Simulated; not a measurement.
# ScHCl: a trial structure relaxed, part 3 of 4

Aim: relax ScHCl from this start, LiBeP type (P4/nmm, No. 129), and see where it ends.

DFT PBE, scalar-relativistic, plane waves, PAW. Earlier steps stand in the parts before.

### Step 4. A loose first relaxation (candidate A)

input.yaml reads:

```yaml
crystal:
  lattice:
    - [3.2705332526, 0.0, 0.0]
    - [0.0, 3.2705332526, 0.0]
    - [0.0, 0.0, 9.087654893]
  atoms:
    - { symbol: Sc, position: [0.5, 0.0, 0.8573595529] }
    - { symbol: Sc, position: [0.0, 0.5, 0.1426404471] }
    - { symbol: H, position: [0.0, 0.0, 0.0] }
    - { symbol: H, position: [0.5, 0.5, 0.0] }
    - { symbol: Cl, position: [0.5, 0.0, 0.2960258242] }
    - { symbol: Cl, position: [0.0, 0.5, 0.7039741758] }
basis:
  ecutwfc: 420
kpoints:
  mp_grid: { grid: [6, 6, 2] }
hamiltonian:
  xc: pbe
scf:
  occupations: { method: gaussian, width: 0.1 }
  lower_state_search: "off"
output:
  forces: true
  stress: true
  eigenvalues: true
relax:
  adjacent_minimum: "off"
  f_tol: 0.04
  max_steps: 70
  cell: { stress_tol: 0.4 }
```

The run is started by

```bash
$ dft run input.yaml --threads 1 --pin off --max-ram 2560MiB --backend cpu --events-out ev --progress --plain --runs-dir out
```

Output:

```text
Warning: RAYON_NUM_THREADS=1 ignored (pool sized by the plan → 1); use --threads N
Engine: dft, aarch64-unknown-linux-gnu
Pseudopotentials: kind: paw
Pseudopotential: Sc, paw, valence charge 11, recommended cutoff 420 eV (normal), Sc.paw
Pseudopotential: H, paw, valence charge 1, recommended cutoff 420 eV (normal), H.paw
Pseudopotential: Cl, paw, valence charge 7, recommended cutoff 420 eV (normal), Cl.paw
Functional definition: PBE
  parameter kappa = 0.804
  parameter beta = 0.06672455060314922
  exchange = pbe_x(kappa = kappa, mu = beta*pi^2/3)
  correlation = pbe_c(beta = beta)
Crystal: 6 atoms, lattice volume = 97.205 Å³
Basis set: ecut = 420 eV, 1911 PW (Γ), exchange–correlation on 48×48×128 points (8 copies of the dense FFT grid, shifted against one another)
Bands: 25, of which v1, the nominal top of the filled ones, is band 19 counted from 1 (18 counted from 0)
Symmetry: 16 space group operations
Space group: P4/nmm (ITA 129), of the structure as read, at distance tolerance 4.6e-5 Å
k-points: 20 of 72
Non-local potential: Sc, projectors of the file, l = 0: 3, l = 1: 2, l = 2: 3, l = 3: 1
Non-local potential: H, projectors of the file, l = 0: 2, l = 1: 1
Non-local potential: Cl, projectors of the file, l = 0: 2, l = 1: 2, l = 2: 2
PAW form: soft (Blöchl's): semilocal exchange-correlation on the pseudo side does not see the compensation charge
PAW one-centre angular grid: Sc, 590 points (default); XC on 64 Gauss nodes
PAW one-centre angular grid: H, 110 points (default); XC on 64 Gauss nodes
PAW one-centre angular grid: Cl, 110 points (default); XC on 64 Gauss nodes
Initial density: superposition of atomic densities (neutral atoms: chi_scale 0, normalization atom), corrected by the library's trained network
Initial wavefunctions: pseudopotential atomic-orbital guess
Functional: x = pbe(κ = 0.804, μ = 0.2195149727645171), c = pbe(β = 0.06672455060314922)
SCF iter   1: F=—  HF=-6469.307693 eV  |F-HF|=—  |Δ(HF+E_count)|=         —  Δρ=5.73e-3  dr2=3.49e-2  ethr=1.77e-3  ⟨swp⟩=5.1  Hψ=2199  notcnv=0
preconditioner: auto → LDOS  [metal: Δε(μ)=0.029 eV  Ē_g=8.973 eV  σ=0.100 eV  W_gap=0.16  n_scr=18 (ndim 8)  ℏωp=17.7 eV  f_vac=0.124  D(μ)=4.84/eV (n_scr^D=48)  β→1.0]
SCF iter   2: F=—  HF=-6469.299343 eV  |F-HF|=—  |Δ(HF+E_count)|=   8.35e-3  Δρ=2.53e-3  dr2=4.35e-3  ethr=9.17e-5  ⟨swp⟩=2.1  Hψ=1016  notcnv=0  defer=16
SCF iter   3: F=—  HF=-6469.298939 eV  |F-HF|=—  |Δ(HF+E_count)|=   4.04e-4  Δρ=7.87e-4  dr2=8.79e-4  ethr=1.15e-5  ⟨swp⟩=2.7  Hψ=855  notcnv=0  defer=16
SCF iter   4: F=—  HF=-6469.298896 eV  |F-HF|=—  |Δ(HF+E_count)|=   4.26e-5  Δρ=2.89e-4  dr2=9.26e-5  ethr=2.31e-6  ⟨swp⟩=2.0  Hψ=656  notcnv=0  defer=16
SCF iter   5: F=—  HF=-6469.298848 eV  |F-HF|=—  |Δ(HF+E_count)|=   4.80e-5  Δρ=6.75e-5  dr2=7.44e-6  ethr=2.44e-7  ⟨swp⟩=2.3  Hψ=749  notcnv=0  defer=16
SCF iter   6: F=—  HF=-6469.298849 eV  |F-HF|=—  |Δ(HF+E_count)|=   8.73e-7  Δρ=1.86e-5  dr2=5.31e-7  ethr=1.96e-8  ⟨swp⟩=2.1  Hψ=678  notcnv=0  defer=16
SCF iter   7: F=—  HF=-6469.298849 eV  |F-HF|=—  |Δ(HF+E_count)|=   8.94e-8  Δρ=9.66e-6  dr2=1.03e-7  ethr=2.63e-10  ⟨swp⟩=8.9  Hψ=2227  notcnv=0
SCF iter   8: F=-6469.298849 eV  HF=-6469.298849 eV  |F-HF|=4.38e-9  |Δ(HF+E_count)|=   7.04e-9  Δρ=2.66e-6  dr2=1.20e-8  ethr=2.63e-10  ⟨swp⟩=4.0  Hψ=1545  notcnv=0
SCF 1 converged in 8 iterations: F = -6469.298849 eV  dr2 = 1.20e-8
relax step   1: F+E_penalty+E_count = -6469.29884896 eV  Δ(F+E_penalty+E_count) = +0.000e0 eV  max|allowed force component| = 1.946e-1 eV/Å  Δτ_max = 0.0000 Å  P = +0.328 GPa  Ω = 97.205 Å³  (8 SCF iters, dr2 threshold 1.00e-7 eV, accepted)
Crystal: 6 atoms, lattice volume = 97.037 Å³
Initial density: handed on by an earlier stage of this run
Initial wavefunctions: those handed on with the density
iter 1 solved again at ethr=1.02e-4 eV; its pass at ethr=3.10e-3 eV (dr2=3.89e-2 eV) is discarded
SCF iter   1: F=—  HF=-6469.313431 eV  |F-HF|=—  |Δ(HF+E_count)|=         —  Δρ=3.98e-3  dr2=3.87e-2  ethr=1.02e-4  ⟨swp⟩=1.1  Hψ=2332  notcnv=0
preconditioner: auto → LDOS  [metal: Δε(μ)=0.022 eV  Ē_g=8.882 eV  σ=0.100 eV  W_gap=0.13  n_scr=18 (ndim 8)  ℏωp=17.7 eV  f_vac=0.124  D(μ)=4.85/eV (n_scr^D=48)  β→1.0]
SCF iter   2: F=—  HF=-6469.304724 eV  |F-HF|=—  |Δ(HF+E_count)|=   8.71e-3  Δρ=2.89e-3  dr2=6.35e-3  ethr=1.02e-4  ⟨swp⟩=2.0  Hψ=950  notcnv=0
SCF iter   3: F=—  HF=-6469.303819 eV  |F-HF|=—  |Δ(HF+E_count)|=   9.05e-4  Δρ=8.69e-4  dr2=2.11e-3  ethr=1.67e-5  ⟨swp⟩=2.0  Hψ=875  notcnv=0
SCF iter   4: F=—  HF=-6469.303517 eV  |F-HF|=—  |Δ(HF+E_count)|=   3.02e-4  Δρ=2.58e-4  dr2=4.04e-4  ethr=5.56e-6  ⟨swp⟩=2.6  Hψ=793  notcnv=0
SCF iter   5: F=—  HF=-6469.303377 eV  |F-HF|=—  |Δ(HF+E_count)|=   1.40e-4  Δρ=8.18e-5  dr2=2.67e-5  ethr=1.06e-6  ⟨swp⟩=2.0  Hψ=620  notcnv=0
SCF iter   6: F=—  HF=-6469.303373 eV  |F-HF|=—  |Δ(HF+E_count)|=   4.37e-6  Δρ=2.91e-5  dr2=1.30e-6  ethr=7.03e-8  ⟨swp⟩=2.2  Hψ=720  notcnv=0
SCF iter   7: F=-6469.303373 eV  HF=-6469.303373 eV  |F-HF|=4.54e-8  |Δ(HF+E_count)|=   5.85e-8  Δρ=9.54e-6  dr2=9.83e-8  ethr=1.58e-9  ⟨swp⟩=6.8  Hψ=2062  notcnv=0
SCF 2 converged in 7 iterations: F = -6469.303373 eV  dr2 = 9.83e-8
relax step   2: F+E_penalty+E_count = -6469.30337266 eV  Δ(F+E_penalty+E_count) = -4.524e-3 eV  max|allowed force component| = 1.104e-1 eV/Å  Δτ_max = 0.0296 Å  P = +0.481 GPa  Ω = 97.037 Å³  energy of the carried Pulay correction = +5.484e-5 eV  (7 SCF iters, dr2 threshold 6.00e-7 eV, accepted)
Crystal: 6 atoms, lattice volume = 96.933 Å³
Basis set: ecut = 420 eV, 1919 PW (Γ), exchange–correlation on 48×48×128 points (8 copies of the dense FFT grid, shifted against one another)
iter 1 solved again at ethr=2.60e-5 eV; its pass at ethr=3.10e-3 eV (dr2=9.87e-3 eV) is discarded
SCF iter   1: F=—  HF=-6469.306451 eV  |F-HF|=—  |Δ(HF+E_count)|=         —  Δρ=2.45e-3  dr2=9.73e-3  ethr=2.60e-5  ⟨swp⟩=2.0  Hψ=2408  notcnv=0
preconditioner: auto → LDOS  [metal: Δε(μ)=0.042 eV  Ē_g=8.858 eV  σ=0.100 eV  W_gap=0.23  n_scr=18 (ndim 8)  ℏωp=17.7 eV  f_vac=0.116  D(μ)=4.88/eV (n_scr^D=48)  β→1.0]
SCF iter   2: F=—  HF=-6469.304563 eV  |F-HF|=—  |Δ(HF+E_count)|=   1.89e-3  Δρ=1.91e-3  dr2=4.04e-3  ethr=2.56e-5  ⟨swp⟩=2.0  Hψ=839  notcnv=0
SCF iter   3: F=—  HF=-6469.303473 eV  |F-HF|=—  |Δ(HF+E_count)|=   1.09e-3  Δρ=2.92e-4  dr2=1.03e-4  ethr=1.06e-5  ⟨swp⟩=2.0  Hψ=820  notcnv=0
SCF iter   4: F=—  HF=-6469.303415 eV  |F-HF|=—  |Δ(HF+E_count)|=   5.71e-5  Δρ=8.80e-5  dr2=5.99e-6  ethr=2.71e-7  ⟨swp⟩=2.0  Hψ=701  notcnv=0
SCF iter   5: F=-6469.303422 eV  HF=-6469.303422 eV  |F-HF|=9.29e-8  |Δ(HF+E_count)|=   6.65e-6  Δρ=1.26e-5  dr2=7.96e-8  ethr=1.58e-9  ⟨swp⟩=7.1  Hψ=2322  notcnv=0
SCF 3 converged in 5 iterations: F = -6469.303422 eV  dr2 = 7.96e-8
relax step   3: F+E_penalty+E_count = -6469.30342224 eV  Δ(F+E_penalty+E_count) = -4.958e-5 eV  max|allowed force component| = 5.653e-2 eV/Å  Δτ_max = 0.0290 Å  P = -0.030 GPa  Ω = 96.933 Å³  energy of the carried Pulay correction = +8.904e-5 eV  (5 SCF iters, dr2 threshold 6.00e-7 eV, accepted)
Crystal: 6 atoms, lattice volume = 97.686 Å³
Basis set: ecut = 420 eV, 1935 PW (Γ), exchange–correlation on 48×48×128 points (8 copies of the dense FFT grid, shifted against one another)
iter 1 solved again at ethr=4.40e-5 eV; its pass at ethr=3.10e-3 eV (dr2=1.67e-2 eV) is discarded
SCF iter   1: F=—  HF=-6469.309106 eV  |F-HF|=—  |Δ(HF+E_count)|=         —  Δρ=1.89e-3  dr2=1.63e-2  ethr=4.40e-5  ⟨swp⟩=1.0  Hψ=2340  notcnv=0
preconditioner: auto → LDOS  [metal: Δε(μ)=0.031 eV  Ē_g=8.912 eV  σ=0.100 eV  W_gap=0.17  n_scr=18 (ndim 8)  ℏωp=17.6 eV  f_vac=0.125  D(μ)=5.01/eV (n_scr^D=56)  β→1.0]
SCF iter   2: F=—  HF=-6469.306603 eV  |F-HF|=—  |Δ(HF+E_count)|=   2.50e-3  Δρ=1.84e-3  dr2=4.07e-3  ethr=4.28e-5  ⟨swp⟩=2.0  Hψ=686  notcnv=0
SCF iter   3: F=—  HF=-6469.305466 eV  |F-HF|=—  |Δ(HF+E_count)|=   1.14e-3  Δρ=4.71e-4  dr2=1.21e-3  ethr=1.07e-5  ⟨swp⟩=2.0  Hψ=718  notcnv=0
SCF iter   4: F=—  HF=-6469.305256 eV  |F-HF|=—  |Δ(HF+E_count)|=   2.10e-4  Δρ=1.75e-4  dr2=1.79e-4  ethr=3.19e-6  ⟨swp⟩=2.0  Hψ=627  notcnv=0
SCF iter   5: F=—  HF=-6469.305165 eV  |F-HF|=—  |Δ(HF+E_count)|=   9.11e-5  Δρ=5.70e-5  dr2=4.86e-6  ethr=4.71e-7  ⟨swp⟩=2.0  Hψ=664  notcnv=0
SCF iter   6: F=-6469.305165 eV  HF=-6469.305165 eV  |F-HF|=9.92e-8  |Δ(HF+E_count)|=   4.12e-7  Δρ=1.96e-5  dr2=3.78e-7  ethr=1.58e-9  ⟨swp⟩=4.2  Hψ=2407  notcnv=0
SCF 4 converged in 6 iterations: F = -6469.305165 eV  dr2 = 3.78e-7
relax step   4: F+E_penalty+E_count = -6469.30516483 eV  Δ(F+E_penalty+E_count) = -1.743e-3 eV  max|allowed force component| = 8.618e-3 eV/Å  Δτ_max = 0.0262 Å  P = -0.075 GPa  Ω = 97.686 Å³  energy of the carried Pulay correction = -1.567e-4 eV  (6 SCF iters, dr2 threshold 6.00e-7 eV, accepted)
Initial wavefunctions: pseudopotential atomic-orbital guess (no wavefunctions were taken with the density)
iter 1 solved again at ethr=6.34e-9 eV; its pass at ethr=3.10e-3 eV (dr2=2.41e-6 eV) is discarded
SCF iter   1: F=—  HF=-6469.305308 eV  |F-HF|=—  |Δ(HF+E_count)|=         —  Δρ=5.28e-5  dr2=4.24e-7  ethr=6.34e-9  ⟨swp⟩=4.3  Hψ=3813  notcnv=0
preconditioner: auto → LDOS  [metal: Δε(μ)=0.034 eV  Ē_g=8.874 eV  σ=0.100 eV  W_gap=0.19  n_scr=18 (ndim 8)  ℏωp=17.6 eV  f_vac=0.124  D(μ)=5.05/eV (n_scr^D=56)  β→1.0]
SCF iter   2: F=—  HF=-6469.305324 eV  |F-HF|=—  |Δ(HF+E_count)|=   1.61e-5  Δρ=1.44e-5  dr2=1.57e-7  ethr=1.11e-9  ⟨swp⟩=2.0  Hψ=847  notcnv=0
SCF iter   3: F=—  HF=-6469.305324 eV  |F-HF|=—  |Δ(HF+E_count)|=   1.80e-7  Δρ=5.32e-6  dr2=3.32e-8  ethr=4.13e-10  ⟨swp⟩=2.0  Hψ=843  notcnv=0
SCF iter   4: F=—  HF=-6469.305324 eV  |F-HF|=—  |Δ(HF+E_count)|=   6.81e-9  Δρ=2.78e-6  dr2=5.86e-9  ethr=8.74e-11  ⟨swp⟩=2.5  Hψ=824  notcnv=0
SCF iter   5: F=-6469.305324 eV  HF=-6469.305324 eV  |F-HF|=2.40e-9  |Δ(HF+E_count)|=   1.52e-7  Δρ=4.97e-7  dr2=3.57e-10  ethr=1.01e-11  ⟨swp⟩=5.3  Hψ=1885  notcnv=0
SCF 5 converged in 5 iterations: F = -6469.305324 eV  dr2 = 3.57e-10
relax step   5: F+E_penalty+E_count = -6469.30532429 eV  Δ(F+E_penalty+E_count) = -1.595e-4 eV  max|allowed force component| = 9.193e-3 eV/Å  Δτ_max = 0.0000 Å  P = -0.074 GPa  Ω = 97.686 Å³  stress off target by 1.20e-1 GPa  SCF on the basis re-selected at this cell (its energy is not comparable with the rows above)  (5 SCF iters)
basis re-selected at this cell: Δ(F+E_penalty+E_count) = -1.595e-4 eV, ΔP = +0.001 GPa vs the last step (what re-selecting the basis moved, of the pressure what is left beyond the Pulay correction that the steps carried, after the strain that the cell walked since its last selection, with what the two solves' SCF thresholds leave and, on support functions, any second-order correction that the steps lacked; it is no measure of the basis error at this ecutwfc). This SCF's stress stands 1.20e-1 GPa from its target on what of the cell is left free (relax.cell.stress_tol is 4.00e-1 GPa) and its largest allowed force component is 9.19e-3 eV/Å (relax.f_tol is 4.00e-2 eV/Å): within both
SCF converged after 5 iterations
Free energy (F): -6469.305324 eV
Harris-Foulkes:  -6469.305324 eV  (|F-HF|=2.40e-9)
Internal energy: -6469.280052 eV  (E = F + TS)
E sigma→0 (E₀):  -6469.292688 eV
Entropy (-TS):   -0.025273 eV (-4.212 meV/atom)
Fermi energy:    8.151596 eV
--- Per-component energies (eV) ---
  E_band       = -399.730370
  E_kinetic    = 878.396196
  E_local      = -3087.215185  (includes V_loc(G=0)·N_el)
  E_nonlocal   = 226.220835
  E_hartree    = 1170.687400
  E_xc         = -444.291619
  E_vxc        = -530.264245  (∫ρ·V_xc dr)
  E_paw        = -3231.240388  (= ΣΔE_a)
  E_vpaw       = -228.241415  (= ΣTr[D̂ρ^β])
  E_aug_tail   = -0.002234  (compensation charges beyond the density's cutoff)
  E_ewald      = -1981.835055
  E_smearing   = -0.025273  (= −TS)
  E_closure    = -0.000000  (closes the sum)
  Σ components = -6469.305324   (vs F -6469.305324, Δ=0.00e0)
--- Forces (eV/Å), atoms counted from 1 ---
  atom   1  Sc    -0.00000000     0.00000000     0.00919292
  atom   2  Sc     0.00000000     0.00000000    -0.00919292
  atom   3  H      0.00000000     0.00000000    -0.00000000
  atom   4  H      0.00000000     0.00000000     0.00000000
  atom   5  Cl    -0.00000000     0.00000000     0.00124177
  atom   6  Cl     0.00000000     0.00000000    -0.00124177
  max |Σ_I F_I| component: 2.30e-26 eV/Å
--- Stress (GPa, compression-positive) ---
       -0.120284       0.000000      -0.000000
        0.000000      -0.120284      -0.000000
       -0.000000      -0.000000       0.017591
  P = ⅓ Tr σ = -0.0743 GPa (-0.743 kbar)
--- Band table (eV; the first three rows and the last of 20) ---
  k-point 0: bands = ["-42.0777", "-42.0551", "-20.8002", "-20.6602", "-20.6602", "-20.6446", "-20.6214", "-20.6214", "-9.6380", "-9.5648", "-0.4350", "1.9402", "2.6637", "3.5738", "3.5738", "3.6081", "3.6081", "4.2195", "7.3957", "8.1341", "9.3759", "9.4825", "9.4825", "10.2936", "10.5560"]
  k-point 1: bands = ["-42.0777", "-42.0551", "-20.8001", "-20.6602", "-20.6602", "-20.6446", "-20.6214", "-20.6214", "-9.6125", "-9.5908", "-0.3720", "1.5398", "3.1146", "3.5727", "3.5727", "3.6092", "3.6092", "4.2198", "7.3928", "7.8899", "9.3759", "9.4858", "9.4858", "10.2937", "10.5058"]
  k-point 2: bands = ["-42.0709", "-42.0513", "-20.7872", "-20.7324", "-20.6803", "-20.6522", "-20.6329", "-20.6186", "-9.5142", "-9.4535", "-0.1640", "2.1089", "2.4585", "2.6938", "3.1135", "3.6243", "3.6445", "4.1138", "7.8135", "7.9272", "9.2456", "9.3300", "9.4861", "10.1548", "10.3998"]
  k-point 19: bands = ["-42.0244", "-42.0244", "-20.8886", "-20.8886", "-20.8055", "-20.8055", "-20.6486", "-20.6486", "-8.7467", "-8.7467", "1.3012", "1.3012", "1.3641", "1.3641", "2.6001", "2.6001", "2.8578", "2.8578", "8.1679", "8.1679", "9.9108", "9.9108", "10.6200", "10.6200", "11.2151"]
--- Relaxed structure (4 steps of the walk, 4 accepted, 1 SCFs on fresh bases) ---
  F+E_penalty+E_count = -6469.30532429 eV   max|allowed force component| = 9.193e-3 eV/Å   (the final SCF, on the basis selected at the relaxed cell)
  cell:  # Å, volume = 97.6862 Å³
    - [3.274278069057025, 3.424806785443327e-35, 0.0]
    - [3.424806785443327e-35, 3.274278069057025, 0.0]
    - [0.0, 0.0, 9.111758254773488]
  atoms:
    - { symbol: Sc, position: [0.49999999999999994, -3.527106133808273e-36, 0.8593791723126054] }
    - { symbol: Sc, position: [1.1041375723225895e-35, 0.49999999999999994, 0.14062082768739473] }
    - { symbol: H, position: [-2.3922980733656108e-35, -7.437593369117446e-36, -6.362930431087734e-20] }
    - { symbol: H, position: [0.49999999999999994, 0.49999999999999994, -6.36293043108783e-20] }
    - { symbol: Cl, position: [0.49999999999999994, 1.5335244060035936e-37, 0.2980692199139728] }
    - { symbol: Cl, position: [1.8402292872043156e-36, 0.49999999999999994, 0.7019307800860272] }
```

Wall time 18 s (1 thread of Arm Neoverse V2, shared host); peak memory 0.37 GiB.

Step by step:

```csv
step,E - E(step 1) (eV/cell),largest force component (eV/Å),pressure (GPa),volume (Å³)
1,0.0000,0.1946,0.33,97.21
2,-0.0045,0.1104,0.48,97.04
3,-0.0046,0.0565,-0.03,96.93
4,-0.0063,0.0086,-0.08,97.69
5,-0.0065,0.0092,-0.07,97.69
```

Step 1 is the start. Step 5 repeats the geometry before it on a plane-wave basis chosen anew for that cell, so its energy need not be comparable with the rows above.

|  | before | after | change |
| --- | --- | --- | --- |
| a (Å) | 3.271 | 3.274 | +0.1 % |
| b (Å) | 3.271 | 3.274 | +0.1 % |
| c (Å) | 9.088 | 9.112 | +0.3 % |
| volume (Å³/atom) | 16.20 | 16.28 | +0.5 % |
| shortest distance (Å) | 2.087 | 2.079 | -0.4 % |
| space group (0.01 Å) | P4/nmm | P4/nmm | same |

Forces and stress were held to the start's 16 operations: a distortion of lower symmetry was not tested.

(Continued in part 4 of 4.)
